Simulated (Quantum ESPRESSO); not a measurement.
# MnPt2 (P-3m1) in Quantum ESPRESSO: notebook

The runs below take MnPt2 through single point, equation of state, with LDA.

All numbers are computed with Quantum ESPRESSO 7.5; they aren't measurements. Logs are shortened: lines on timing, memory, paths and dates and some standing lists are left out, and cuts for length are marked.

## Step 1: The structure

The structure is trigonal, space group P-3m1 (No. 164). Conventional cell: a = 2.858 Å, b = 2.858 Å, c = 6.533 Å, α = 90.00°, β = 90.00°, γ = 120.00°. Pt (site symmetry 3m) has 3 Mn at 2.64 Å and 9 Pt at 2.86 to 2.91 Å as nearest neighbours. Around Mn (site symmetry -3m) lie 6 Pt at 2.64 Å and 6 Mn at 2.86 Å.

The cell comes from a database or a generator and needn't be the stable form of this composition.

## Step 2: Single point, LDA, collinear spin, ferromagnetic start, 14.48 Å³/atom

pw.in reads:

```
&CONTROL
  calculation = 'scf'
  prefix = 'pwscf'
  outdir = './tmp'
  pseudo_dir = './pseudo'
  tstress = .true.
  disk_io = 'nowf'
/
&SYSTEM
  ibrav = 0
  nat = 3
  ntyp = 2
  ecutwfc = 45
  ecutrho = 360
  nbnd = 36
  occupations = 'smearing'
  smearing = 'fd'
  degauss = 0.00367493
  nspin = 2
  starting_magnetization(1) = 0
  starting_magnetization(2) = 0.2667
/
&ELECTRONS
  conv_thr = 6d-10
  electron_maxstep = 120
  mixing_beta = 0.3
/
ATOMIC_SPECIES
Pt   195.0840 pt_lda_v1.4.uspp.F.UPF
Mn    54.9380 mn_lda_v1.5.uspp.F.UPF
CELL_PARAMETERS angstrom
   2.8000532941    0.0000000000    0.0000000000
  -1.4000266470    2.4249172847    0.0000000000
   0.0000000000    0.0000000000    6.3991501735
ATOMIC_POSITIONS crystal
Pt     0.6666666667    0.3333333333    0.3162060000
Pt     0.3333333333    0.6666666667    0.6837940000
Mn     0.0000000000    0.0000000000    0.0000000000
K_POINTS automatic
11 11 4 0 0 0
```

Potentials or basis: GBRV 1.5 LDA.

Launch:

```bash
$ OMP_NUM_THREADS=1 mpirun -n 2 pw.x -nk 2 -in pw.in > pw.out
```

pw.out:

```text
This program is part of the open-source Quantum ESPRESSO suite
     for quantum simulation of materials; please cite
         "P. Giannozzi et al., J. Phys.:Condens. Matter 21 395502 (2009);
         "P. Giannozzi et al., J. Phys.:Condens. Matter 29 465901 (2017);
         "P. Giannozzi et al., J. Chem. Phys. 152 154105 (2020);
     in publications or presentations arising from this work. More details at

     Message from routine setup:
     using ibrav=0 with symmetry is DISCOURAGED, use correct ibrav instead

     K-points division:     npool     =       2
     Subspace diagonalization in iterative solution of the eigenvalue problem:
     a serial algorithm will be used

     G-vector sticks info
     --------------------
     sticks:   dense  smooth     PW     G-vecs:    dense   smooth      PW
     Sum         685     349    109                33721    12027    2069

     Using Slab Decomposition

     bravais-lattice index     =            0
     lattice parameter (alat)  =       5.2913  a.u.
     unit-cell volume          =     293.2123 (a.u.)^3
     number of atoms/cell      =            3
     number of atomic types    =            2
     number of electrons       =        47.00
     number of Kohn-Sham states=           36
     kinetic-energy cutoff     =      45.0000  Ry
     charge density cutoff     =     360.0000  Ry
     scf convergence threshold =      6.0E-10
     mixing beta               =       0.3000
     number of iterations used =            8  plain     mixing
     Exchange-correlation=  SLA  PZ   NOGX NOGC
                           (   1   1   0   0   0   0   0)

     celldm(1)=   5.291334  celldm(2)=   0.000000  celldm(3)=   0.000000
     celldm(4)=   0.000000  celldm(5)=   0.000000  celldm(6)=   0.000000

     crystal axes: (cart. coord. in units of alat)
               a(1) = (   1.000000   0.000000   0.000000 )
               a(2) = (  -0.500000   0.866025   0.000000 )
               a(3) = (   0.000000   0.000000   2.285367 )

     reciprocal axes: (cart. coord. in units 2 pi/alat)
               b(1) = (  1.000000  0.577350 -0.000000 )
               b(2) = (  0.000000  1.154701  0.000000 )
               b(3) = (  0.000000 -0.000000  0.437566 )

     PseudoPot. # 1 for Pt read from file:
     pt_lda_v1.4.uspp.F.UPF
     Pseudo is Ultrasoft + core correction, Zval = 16.0
     Generated by new atomic code, or converted to UPF format
     Using radial grid of  985 points,  6 beta functions with:
                l(1) =   0
                l(2) =   0
                l(3) =   1
                l(4) =   1
                l(5) =   2
                l(6) =   2
     Q(r) pseudized with  8 coefficients,  rinner =    1.300   1.300   1.300
                                                       1.300   1.300

     PseudoPot. # 2 for Mn read from file:
     mn_lda_v1.5.uspp.F.UPF
     Pseudo is Ultrasoft + core correction, Zval = 15.0
     Generated by new atomic code, or converted to UPF format
     Using radial grid of  859 points,  6 beta functions with:
                l(1) =   0
                l(2) =   0
                l(3) =   1
                l(4) =   1
                l(5) =   2
                l(6) =   2
     Q(r) pseudized with  8 coefficients,  rinner =    0.950   0.950   0.950
                                                       0.950   0.950

     atomic species   valence    mass     pseudopotential
     Pt               16.00   195.08400     Pt( 1.00)
     Mn               15.00    54.93800     Mn( 1.00)

     Starting magnetic structure
     atomic species   magnetization
     Pt              0.000
     Mn              0.267

     12 Sym. Ops., with inversion, found

   Cartesian axes

     site n.     atom                  positions (alat units)
         1        Pt     tau(   1) = (   0.5000000   0.2886751   0.7226468  )
         2        Pt     tau(   2) = (  -0.0000000   0.5773503   1.5627204  )
         3        Mn     tau(   3) = (   0.0000000   0.0000000   0.0000000  )

     number of k points=    58  Fermi-Dirac smearing, width (Ry)=  0.0037
                       cart. coord. in units 2pi/alat
        k(    1) = (   0.0000000   0.0000000   0.0000000), wk =   0.0020661
        k(    2) = (   0.0000000   0.0000000   0.1093916), wk =   0.0041322
        k(    3) = (   0.0000000   0.0000000  -0.2187832), wk =   0.0020661
        k(    4) = (   0.0000000   0.1049728   0.0000000), wk =   0.0123967
        k(    5) = (   0.0000000   0.1049728   0.1093916), wk =   0.0123967
        k(    6) = (   0.0000000   0.1049728  -0.2187832), wk =   0.0123967
[... 50 lines left out ...]
        k(   57) = (  -0.1818182   0.4198911  -0.1093916), wk =   0.0247934
        k(   58) = (  -0.1818182   0.5248639  -0.1093916), wk =   0.0247934

     Dense  grid:    33721 G-vectors     FFT dimensions: (  32,  32,  75)

     Smooth grid:    12027 G-vectors     FFT dimensions: (  24,  24,  54)

     Check: negative core charge=   -0.000007
[... 74 lines left out ...]
     Davidson diagonalization with overlap
     ethr =  3.02E-05,  avg # of iterations =  2.6

     negative rho (up, down):  1.722E-01 1.691E-01

     total energy              =    -632.81453018 Ry
     estimated scf accuracy    <       0.01154781 Ry

     total magnetization       =     3.72 Bohr mag/cell
     absolute magnetization    =     3.77 Bohr mag/cell

     iteration #  7     ecut=    45.00 Ry     beta= 0.30
     Davidson diagonalization with overlap
     ethr =  2.46E-05,  avg # of iterations =  1.1

     negative rho (up, down):  1.724E-01 1.686E-01

     total energy              =    -632.81496867 Ry
     estimated scf accuracy    <       0.00097060 Ry

     total magnetization       =     3.74 Bohr mag/cell
     absolute magnetization    =     3.79 Bohr mag/cell

     iteration #  8     ecut=    45.00 Ry     beta= 0.30
     Davidson diagonalization with overlap
     ethr =  2.07E-06,  avg # of iterations =  3.7

     negative rho (up, down):  1.724E-01 1.685E-01

     total energy              =    -632.81508183 Ry
     estimated scf accuracy    <       0.00066868 Ry

     total magnetization       =     3.81 Bohr mag/cell
     absolute magnetization    =     3.86 Bohr mag/cell

     iteration #  9     ecut=    45.00 Ry     beta= 0.30
     Davidson diagonalization with overlap
     ethr =  1.42E-06,  avg # of iterations =  1.0

     negative rho (up, down):  1.728E-01 1.683E-01

     total energy              =    -632.81494797 Ry
     estimated scf accuracy    <       0.00061336 Ry

     total magnetization       =     3.83 Bohr mag/cell
     absolute magnetization    =     3.88 Bohr mag/cell

     iteration # 10     ecut=    45.00 Ry     beta= 0.30
     Davidson diagonalization with overlap
     ethr =  1.31E-06,  avg # of iterations =  1.2

     negative rho (up, down):  1.727E-01 1.684E-01

     total energy              =    -632.81511169 Ry
     estimated scf accuracy    <       0.00015500 Ry

     total magnetization       =     3.91 Bohr mag/cell
     absolute magnetization    =     3.97 Bohr mag/cell

     iteration # 11     ecut=    45.00 Ry     beta= 0.30
     Davidson diagonalization with overlap
     ethr =  3.30E-07,  avg # of iterations =  1.0

     negative rho (up, down):  1.727E-01 1.684E-01

     total energy              =    -632.81513009 Ry
     estimated scf accuracy    <       0.00000535 Ry

     total magnetization       =     3.89 Bohr mag/cell
     absolute magnetization    =     3.95 Bohr mag/cell

     iteration # 12     ecut=    45.00 Ry     beta= 0.30
     Davidson diagonalization with overlap
     ethr =  1.14E-08,  avg # of iterations =  1.7

     negative rho (up, down):  1.727E-01 1.684E-01

     total energy              =    -632.81513151 Ry
     estimated scf accuracy    <       0.00000022 Ry

     total magnetization       =     3.90 Bohr mag/cell
     absolute magnetization    =     3.95 Bohr mag/cell

     iteration # 13     ecut=    45.00 Ry     beta= 0.30
     Davidson diagonalization with overlap
     ethr =  4.78E-10,  avg # of iterations =  2.2

     negative rho (up, down):  1.727E-01 1.684E-01

     total energy              =    -632.81513156 Ry
     estimated scf accuracy    <       0.00000004 Ry

     total magnetization       =     3.90 Bohr mag/cell
     absolute magnetization    =     3.95 Bohr mag/cell

     iteration # 14     ecut=    45.00 Ry     beta= 0.30
     Davidson diagonalization with overlap
     ethr =  9.25E-11,  avg # of iterations =  2.0

     negative rho (up, down):  1.727E-01 1.684E-01

     total energy              =    -632.81513157 Ry
     estimated scf accuracy    <       0.00000002 Ry

     total magnetization       =     3.90 Bohr mag/cell
     absolute magnetization    =     3.95 Bohr mag/cell

     iteration # 15     ecut=    45.00 Ry     beta= 0.30
     Davidson diagonalization with overlap
     ethr =  4.22E-11,  avg # of iterations =  1.3

     negative rho (up, down):  1.727E-01 1.684E-01

     total energy              =    -632.81513158 Ry
     estimated scf accuracy    <          1.2E-09 Ry

     total magnetization       =     3.90 Bohr mag/cell
     absolute magnetization    =     3.95 Bohr mag/cell

     iteration # 16     ecut=    45.00 Ry     beta= 0.30
     Davidson diagonalization with overlap
     ethr =  2.52E-12,  avg # of iterations =  2.6

     negative rho (up, down):  1.727E-01 1.684E-01

     Magnetic moment per site  (integrated on atomic sphere of radius R)
     atom   1 (R=0.382)  charge= 13.4612  magn=  0.2266
     atom   2 (R=0.382)  charge= 13.4612  magn=  0.2266
     atom   3 (R=0.382)  charge= 13.4872  magn=  3.2599

     End of self-consistent calculation

     Number of k-points >= 100: set verbosity='high' to print the bands.

     the Fermi energy is    20.3620 ev

!    total energy              =    -632.81513158 Ry
     estimated scf accuracy    <          3.1E-10 Ry
     smearing contrib. (-TS)   =      -0.00219131 Ry
     internal energy E=F+TS    =    -632.81294027 Ry

     The total energy is F=E-TS. E is the sum of the following terms:
     one-electron contribution =    -138.34836070 Ry
     hartree contribution      =     105.52597156 Ry
     xc contribution           =    -139.92373239 Ry
     ewald contribution        =    -460.06681874 Ry

     total magnetization       =     3.90 Bohr mag/cell
     absolute magnetization    =     3.95 Bohr mag/cell

     convergence has been achieved in  16 iterations

     Computing stress (Cartesian axis) and pressure

     negative rho (up, down):  1.727E-01 1.684E-01
          total   stress  (Ry/bohr**3)                   (kbar)     P=      -66.01
  -0.00058153   0.00000000   0.00000000          -85.55        0.00        0.00
   0.00000000  -0.00058153   0.00000000            0.00      -85.55        0.00
   0.00000000   0.00000000  -0.00018318            0.00        0.00      -26.95

=------------------------------------------------------------------------------=
   JOB DONE.
=------------------------------------------------------------------------------=
```

Wall time 79 s (2 MPI ranks of Intel Xeon Platinum 8259CL at 2.50GHz (Skylake/Cascade Lake), shared host); peak memory 0.34 GiB.

Results:

| Property | Result |
| --- | --- |
| Free energy | -8609.8885 eV |
| Pressure | -6.6 GPa |
| Band gap on the k mesh | none (metal or under the smearing width) |
| Net moment | 3.90 μB per cell |
| Absolute moment | 3.95 μB per cell |
| Site moments | Pt +0.23; Mn +3.26 μB |
| Valence electrons inside the program's atomic spheres | Pt 13.46; Mn 13.49 |

## Step 3: Single point, LDA, collinear spin, ferromagnetic start, 14.79 Å³/atom

pw.in: that of step 2 with these lines changed.

```diff
@@ -31,5 +31,5 @@
 CELL_PARAMETERS angstrom
-   2.8000532941    0.0000000000    0.0000000000
-  -1.4000266470    2.4249172847    0.0000000000
-   0.0000000000    0.0000000000    6.3991501735
+   2.8197726289    0.0000000000    0.0000000000
+  -1.4098863145    2.4419947296    0.0000000000
+   0.0000000000    0.0000000000    6.4442160962
 ATOMIC_POSITIONS crystal
```

Potentials or basis: GBRV 1.5 LDA.

Launch:

```bash
$ OMP_NUM_THREADS=1 mpirun -n 2 pw.x -nk 2 -in pw.in > pw.out
```

Wall time 72 s (2 MPI ranks of Intel Xeon Platinum 8259CL at 2.50GHz (Skylake/Cascade Lake), shared host); peak memory 0.34 GiB.

Results (log left out):

* Free energy: -8609.8428 eV
* Pressure: -10.3 GPa
* Band gap on the k mesh: none (metal or under the smearing width)
* Net moment: 4.04 μB per cell
* Absolute moment: 4.10 μB per cell
* Site moments: Pt +0.24; Mn +3.37 μB
* Valence electrons inside the program's atomic spheres: Pt 13.51; Mn 13.49

## Step 4: Single point, LDA, collinear spin, ferromagnetic start, 15.10 Å³/atom

pw.in: that of step 3 with these lines changed.

```diff
@@ -31,5 +31,5 @@
 CELL_PARAMETERS angstrom
-   2.8197726289    0.0000000000    0.0000000000
-  -1.4098863145    2.4419947296    0.0000000000
-   0.0000000000    0.0000000000    6.4442160962
+   2.8392199513    0.0000000000    0.0000000000
+  -1.4196099756    2.4588366048    0.0000000000
+   0.0000000000    0.0000000000    6.4886603702
 ATOMIC_POSITIONS crystal
```

Launch:

```bash
$ OMP_NUM_THREADS=1 mpirun -n 2 pw.x -nk 2 -in pw.in > pw.out
```

It took 74 s on 2 MPI ranks of Intel Xeon Platinum 8259CL at 2.50GHz (Skylake/Cascade Lake), shared host; peak memory 0.34 GiB.

The run converged. Its results:

| Item | Value |
| --- | --- |
| Free energy | -8609.7769 eV |
| Pressure | -13.5 GPa |
| Band gap on the k mesh | none (metal or under the smearing width) |
| Net moment | 4.16 μB per cell |
| Absolute moment | 4.22 μB per cell |
| Site moments | Pt +0.25; Mn +3.47 μB |
| Valence electrons inside the program's atomic spheres | Pt 13.55; Mn 13.50 |

## Step 5: Single point, LDA, collinear spin, ferromagnetic start, 15.41 Å³/atom

pw.in: that of step 4 with these lines changed.

```diff
@@ -31,5 +31,5 @@
 CELL_PARAMETERS angstrom
-   2.8392199513    0.0000000000    0.0000000000
-  -1.4196099756    2.4588366048    0.0000000000
-   0.0000000000    0.0000000000    6.4886603702
+   2.8584044518    0.0000000000    0.0000000000
+  -1.4292022259    2.4754508696    0.0000000000
+   0.0000000000    0.0000000000    6.5325040000
 ATOMIC_POSITIONS crystal
```

Launch:

```bash
$ OMP_NUM_THREADS=1 mpirun -n 2 pw.x -nk 2 -in pw.in > pw.out
```

Wall time 82 s (2 MPI ranks of Intel Xeon Platinum 8259CL at 2.50GHz (Skylake/Cascade Lake), shared host); peak memory 0.36 GiB.

Results (log left out):

```
Free energy                                           : -8609.6934 eV
Pressure                                              : -16.4 GPa
Band gap on the k mesh                                : none (metal or under the smearing width)
Net moment                                            : 4.29 μB per cell
Absolute moment                                       : 4.35 μB per cell
Site moments                                          : Pt +0.27; Mn +3.57 μB
Valence electrons inside the program's atomic spheres : Pt 13.59; Mn 13.51
```

## Step 6: Single point, LDA, collinear spin, ferromagnetic start, 15.72 Å³/atom

pw.in: that of step 5 with these lines changed.

```diff
@@ -31,5 +31,5 @@
 CELL_PARAMETERS angstrom
-   2.8584044518    0.0000000000    0.0000000000
-  -1.4292022259    2.4754508696    0.0000000000
-   0.0000000000    0.0000000000    6.5325040000
+   2.8773348343    0.0000000000    0.0000000000
+  -1.4386674171    2.4918450617    0.0000000000
+   0.0000000000    0.0000000000    6.5757668767
 ATOMIC_POSITIONS crystal
```

Potentials or basis: GBRV 1.5 LDA.

Launch:

```bash
$ OMP_NUM_THREADS=1 mpirun -n 2 pw.x -nk 2 -in pw.in > pw.out
```

Wall time 77 s (2 MPI ranks of Intel Xeon Platinum 8259CL at 2.50GHz (Skylake/Cascade Lake), shared host); peak memory 0.36 GiB.

The run converged. Its results:

| Item | Value |
| --- | --- |
| Free energy | -8609.5943 eV |
| Pressure | -18.9 GPa |
| Band gap on the k mesh | none (metal or under the smearing width) |
| Net moment | 4.40 μB per cell |
| Absolute moment | 4.46 μB per cell |
| Site moments | Pt +0.28; Mn +3.65 μB |
| Valence electrons inside the program's atomic spheres | Pt 13.64; Mn 13.52 |

## Step 7: Single point, LDA, collinear spin, ferromagnetic start, 16.02 Å³/atom

pw.in: that of step 6 with these lines changed.

```diff
@@ -31,5 +31,5 @@
 CELL_PARAMETERS angstrom
-   2.8773348343    0.0000000000    0.0000000000
-  -1.4386674171    2.4918450617    0.0000000000
-   0.0000000000    0.0000000000    6.5757668767
+   2.8960193503    0.0000000000    0.0000000000
+  -1.4480096751    2.5080263272    0.0000000000
+   0.0000000000    0.0000000000    6.6184678581
 ATOMIC_POSITIONS crystal
```

Launch:

```bash
$ OMP_NUM_THREADS=1 mpirun -n 2 pw.x -nk 2 -in pw.in > pw.out
```

Wall time 75 s (2 MPI ranks of Intel Xeon Platinum 8259CL at 2.50GHz (Skylake/Cascade Lake), shared host); peak memory 0.36 GiB.

The run converged. Its results:

```yaml
Free_energy: -8609.4814 eV
Pressure: -21.2 GPa
Band_gap_on_the_k_mesh: none (metal or under the smearing width)
Net_moment: 4.49 μB per cell
Absolute_moment: 4.55 μB per cell
Site_moments: Pt +0.29; Mn +3.71 μB
Valence_electrons_inside_the_program's_atomic_spheres: Pt 13.68; Mn 13.52
```

## Step 8: Single point, LDA, collinear spin, ferromagnetic start, 16.33 Å³/atom

pw.in: that of step 7 with these lines changed.

```diff
@@ -31,5 +31,5 @@
 CELL_PARAMETERS angstrom
-   2.8960193503    0.0000000000    0.0000000000
-  -1.4480096751    2.5080263272    0.0000000000
-   0.0000000000    0.0000000000    6.6184678581
+   2.9144658307    0.0000000000    0.0000000000
+  -1.4572329154    2.5240014479    0.0000000000
+   0.0000000000    0.0000000000    6.6606248409
 ATOMIC_POSITIONS crystal
```

Launch:

```bash
$ OMP_NUM_THREADS=1 mpirun -n 2 pw.x -nk 2 -in pw.in > pw.out
```

It took 81 s on 2 MPI ranks of Intel Xeon Platinum 8259CL at 2.50GHz (Skylake/Cascade Lake), shared host; peak memory 0.38 GiB.

It converged, with:

```
Free energy                                           : -8609.3556 eV
Pressure                                              : -23.3 GPa
Band gap on the k mesh                                : none (metal or under the smearing width)
Net moment                                            : 4.55 μB per cell
Absolute moment                                       : 4.62 μB per cell
Site moments                                          : Pt +0.30; Mn +3.77 μB
Valence electrons inside the program's atomic spheres : Pt 13.72; Mn 13.53
```

## Step 9: Equation of state, LDA, collinear spin, ferromagnetic start

Potentials or basis: GBRV 1.5 LDA.

No new run: the results of the series are fitted here.

What came out:

```
Equilibrium volume                        : 14.04 Å³/atom (rough: see the caveat)
Bulk modulus at fixed shape and positions : 209 GPa (rough)
```

Energy against volume, from the lowest point:
```csv
volume (Å³/atom),energy (meV/atom)
14.483,0.00
14.791,15.23
15.099,37.19
15.408,65.02
15.716,98.06
16.024,135.69
16.332,177.63
```

Caveat: the minimum lies near or beyond the end of the volumes run; the cell was scaled at fixed shape and fractional positions, which overstates the stiffness of a crystal with free parameters, most of all of layers and chains. Spin-orbit coupling is left out, which matters for the levels of Pt.
